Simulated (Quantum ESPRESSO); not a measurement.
# ScIn (P1) in Quantum ESPRESSO: reference runs

How does ScIn come out in PBE? The cell is run as given.

Everything below comes from runs of Quantum ESPRESSO 7.5. Logs are shortened: lines on timing, memory, paths and dates and some standing lists are left out, and cuts for length are marked.

**1. Starting point**

The typed cell holds 2 atoms: a = 2.755 Å, b = 3.149 Å, c = 4.937 Å, α = 80.85°, β = 87.35°, γ = 86.09°.

The cell comes from a database or a generator and needn't be the stable form of this composition.

**2. Single point, PBE**

Input file pw.in:

```
&CONTROL
  calculation = 'scf'
  prefix = 'pwscf'
  outdir = './tmp'
  pseudo_dir = './pseudo'
  tprnfor = .true.
  tstress = .true.
  disk_io = 'nowf'
/
&SYSTEM
  ibrav = 0
  nat = 2
  ntyp = 2
  ecutwfc = 60
  ecutrho = 440
  nbnd = 19
  occupations = 'smearing'
  smearing = 'fd'
  degauss = 0.00367493
/
&ELECTRONS
  conv_thr = 4d-10
  electron_maxstep = 120
  mixing_beta = 0.5
/
ATOMIC_SPECIES
Sc    44.9559 Sc_ONCV_PBE-1.0.oncvpsp.upf
In   114.8180 In.pbe-dn-rrkjus_psl.0.2.2.UPF
CELL_PARAMETERS angstrom
   2.7519685400    0.0973002000    0.0683185800
   0.0973002000    3.1360111100    0.2671292000
   0.0936533900    0.3661896300    4.9223011300
ATOMIC_POSITIONS crystal
Sc     0.9965710000    0.9860388900    0.9924590100
In     0.5034290000    0.5139611100    0.5075409900
K_POINTS automatic
10 9 6 0 0 0
```

Potentials or basis: SSSP 1.3 efficiency PBE.

Command:

```sh
$ OMP_NUM_THREADS=1 pw.x -in pw.in > pw.out
```

pw.out:

```text
This program is part of the open-source Quantum ESPRESSO suite
     for quantum simulation of materials; please cite
         "P. Giannozzi et al., J. Phys.:Condens. Matter 21 395502 (2009);
         "P. Giannozzi et al., J. Phys.:Condens. Matter 29 465901 (2017);
         "P. Giannozzi et al., J. Chem. Phys. 152 154105 (2020);
     in publications or presentations arising from this work. More details at

     file In.pbe-dn-rrkjus_psl.0.2.2.UPF: wavefunction(s)  5S renormalized

     G-vector sticks info
     --------------------
     sticks:   dense  smooth     PW     G-vecs:    dense   smooth      PW
     Sum        1081     587    185                44345    17849    3075

     Using Slab Decomposition

     bravais-lattice index     =            0
     lattice parameter (alat)  =       5.2053  a.u.
     unit-cell volume          =     284.4387 (a.u.)^3
     number of atoms/cell      =            2
     number of atomic types    =            2
     number of electrons       =        24.00
     number of Kohn-Sham states=           19
     kinetic-energy cutoff     =      60.0000  Ry
     charge density cutoff     =     440.0000  Ry
     scf convergence threshold =      4.0E-10
     mixing beta               =       0.5000
     number of iterations used =            8  plain     mixing
     Exchange-correlation= PBE
                           (   1   4   3   4   0   0   0)

     celldm(1)=   5.205318  celldm(2)=   0.000000  celldm(3)=   0.000000
     celldm(4)=   0.000000  celldm(5)=   0.000000  celldm(6)=   0.000000

     crystal axes: (cart. coord. in units of alat)
               a(1) = (   0.999068   0.035324   0.024802 )
               a(2) = (   0.035324   1.138490   0.096978 )
               a(3) = (   0.034000   0.132941   1.786980 )

     reciprocal axes: (cart. coord. in units 2 pi/alat)
               b(1) = (  1.002400 -0.029665 -0.016865 )
               b(2) = ( -0.029665  0.884836 -0.065262 )
               b(3) = ( -0.012303 -0.047608  0.563379 )

     PseudoPot. # 1 for Sc read from file:
     Sc_ONCV_PBE-1.0.oncvpsp.upf
     Pseudo is Norm-conserving, Zval = 11.0
     Generated using ONCVPSP code by D. R. Hamann
     Using radial grid of 1662 points,  6 beta functions with:
                l(1) =   0
                l(2) =   0
                l(3) =   1
                l(4) =   1
                l(5) =   2
                l(6) =   2

     PseudoPot. # 2 for In read from file:
     In.pbe-dn-rrkjus_psl.0.2.2.UPF
     Pseudo is Ultrasoft + core correction, Zval = 13.0
     Generated using "atomic" code by A. Dal Corso  v.5.0.99 svn rev. 10869
     Using radial grid of 1241 points,  6 beta functions with:
                l(1) =   0
                l(2) =   0
                l(3) =   1
                l(4) =   1
                l(5) =   2
                l(6) =   2
     Q(r) pseudized with 0 coefficients

     atomic species   valence    mass     pseudopotential
     Sc               11.00    44.95590     Sc( 1.00)
     In               13.00   114.81800     In( 1.00)

     No symmetry found

   Cartesian axes

     site n.     atom                  positions (alat units)
         1        Sc     tau(   1) = (   1.0642161   1.2897360   1.8938461  )
         2        In     tau(   2) = (   0.5383711   0.6703953   0.9692949  )

     number of k points=   272  Fermi-Dirac smearing, width (Ry)=  0.0037

     Number of k-points >= 100: set verbosity='high' to print them.

     Dense  grid:    44345 G-vectors     FFT dimensions: (  36,  40,  64)

     Smooth grid:    17849 G-vectors     FFT dimensions: (  25,  30,  45)

     Initial potential from superposition of free atoms

     starting charge      23.9936, renormalised to      24.0000
     Starting wfcs are   19 randomized atomic wfcs

     Self-consistent Calculation

     iteration #  1     ecut=    60.00 Ry     beta= 0.50
     Davidson diagonalization with overlap
     ethr =  1.00E-02,  avg # of iterations =  5.1

     Threshold (ethr) on eigenvalues was too large:
     Diagonalizing with lowered threshold

     Davidson diagonalization with overlap
     ethr =  3.26E-04,  avg # of iterations =  2.8

     total energy              =    -236.69598178 Ry
     estimated scf accuracy    <       0.08235276 Ry

     iteration #  2     ecut=    60.00 Ry     beta= 0.50
     Davidson diagonalization with overlap
     ethr =  3.43E-04,  avg # of iterations =  2.4

     total energy              =    -236.70888421 Ry
     estimated scf accuracy    <       0.08413087 Ry

     iteration #  3     ecut=    60.00 Ry     beta= 0.50
     Davidson diagonalization with overlap
     ethr =  3.43E-04,  avg # of iterations =  1.4

     total energy              =    -236.72502942 Ry
     estimated scf accuracy    <       0.00241716 Ry

     iteration #  4     ecut=    60.00 Ry     beta= 0.50
     Davidson diagonalization with overlap
     ethr =  1.01E-05,  avg # of iterations =  5.5

     total energy              =    -236.72564395 Ry
     estimated scf accuracy    <       0.00016970 Ry

     iteration #  5     ecut=    60.00 Ry     beta= 0.50
     Davidson diagonalization with overlap
     ethr =  7.07E-07,  avg # of iterations =  3.3

     total energy              =    -236.72568204 Ry
     estimated scf accuracy    <       0.00002894 Ry

     iteration #  6     ecut=    60.00 Ry     beta= 0.50
     Davidson diagonalization with overlap
     ethr =  1.21E-07,  avg # of iterations =  2.4

     total energy              =    -236.72568641 Ry
     estimated scf accuracy    <       0.00000221 Ry

     iteration #  7     ecut=    60.00 Ry     beta= 0.50
     Davidson diagonalization with overlap
     ethr =  9.21E-09,  avg # of iterations =  4.0

     total energy              =    -236.72568732 Ry
     estimated scf accuracy    <       0.00000015 Ry

     iteration #  8     ecut=    60.00 Ry     beta= 0.50
     Davidson diagonalization with overlap
     ethr =  6.37E-10,  avg # of iterations =  3.2

     total energy              =    -236.72568736 Ry
     estimated scf accuracy    <          7.8E-09 Ry

     iteration #  9     ecut=    60.00 Ry     beta= 0.50
     Davidson diagonalization with overlap
     ethr =  3.23E-11,  avg # of iterations =  3.7

     total energy              =    -236.72568736 Ry
     estimated scf accuracy    <          1.1E-09 Ry

     iteration # 10     ecut=    60.00 Ry     beta= 0.50
     Davidson diagonalization with overlap
     ethr =  4.52E-12,  avg # of iterations =  2.3

     End of self-consistent calculation

     Number of k-points >= 100: set verbosity='high' to print the bands.

     the Fermi energy is    12.3817 ev

!    total energy              =    -236.72568736 Ry
     estimated scf accuracy    <          2.8E-11 Ry
     smearing contrib. (-TS)   =      -0.00116245 Ry
     internal energy E=F+TS    =    -236.72452491 Ry

     The total energy is F=E-TS. E is the sum of the following terms:
     one-electron contribution =     -67.85757396 Ry
     hartree contribution      =      49.64841152 Ry
     xc contribution           =     -59.74866881 Ry
     ewald contribution        =    -158.76669366 Ry

     convergence has been achieved in  10 iterations

     Forces acting on atoms (cartesian axes, Ry/au):

     atom    1 type  1   force =     0.00088399    0.00039084    0.00981387
     atom    2 type  2   force =    -0.00088399   -0.00039084   -0.00981387

     Total force =     0.013946     Total SCF correction =     0.000003

     Computing stress (Cartesian axis) and pressure

          total   stress  (Ry/bohr**3)                   (kbar)     P=       85.10
   0.00132281  -0.00006371  -0.00008372          194.59       -9.37      -12.32
  -0.00006371   0.00041995  -0.00052525           -9.37       61.78      -77.27
  -0.00008372  -0.00052525  -0.00000735          -12.32      -77.27       -1.08

=------------------------------------------------------------------------------=
   JOB DONE.
=------------------------------------------------------------------------------=
```

Wall time 92 s (1 thread of Intel Xeon 6975P-C (Granite Rapids), shared host); peak memory 0.37 GiB.

What came out:

```yaml
Free_energy: -3220.8171 eV
Pressure: 8.5 GPa
Largest_force: 0.254 eV/Å
Band_gap_on_the_k_mesh: none (metal or under the smearing width)
```

Forces in eV/Å, atoms in the order of the input:
```
Sc   0.023  0.010  0.252
In  -0.023 -0.010 -0.252
```

Levels at points of the mesh, in eV from the Fermi level:
```tsv
k point	band 10	band 11	band 12	band 13	band 14	band 15
(0.00, 0.00, 0.00)	-9.23	-1.89	-1.58	-0.24	2.44	3.57
(0.00, 0.00, -0.50)	-8.45	-5.06	-0.32	0.11	2.21	3.38
(-0.50, 0.00, 0.00)	-3.87	-3.69	-1.57	0.47	1.74	2.93
(-0.50, 0.00, -0.50)	-4.16	-2.98	-0.39	-0.08	1.79	1.92
```
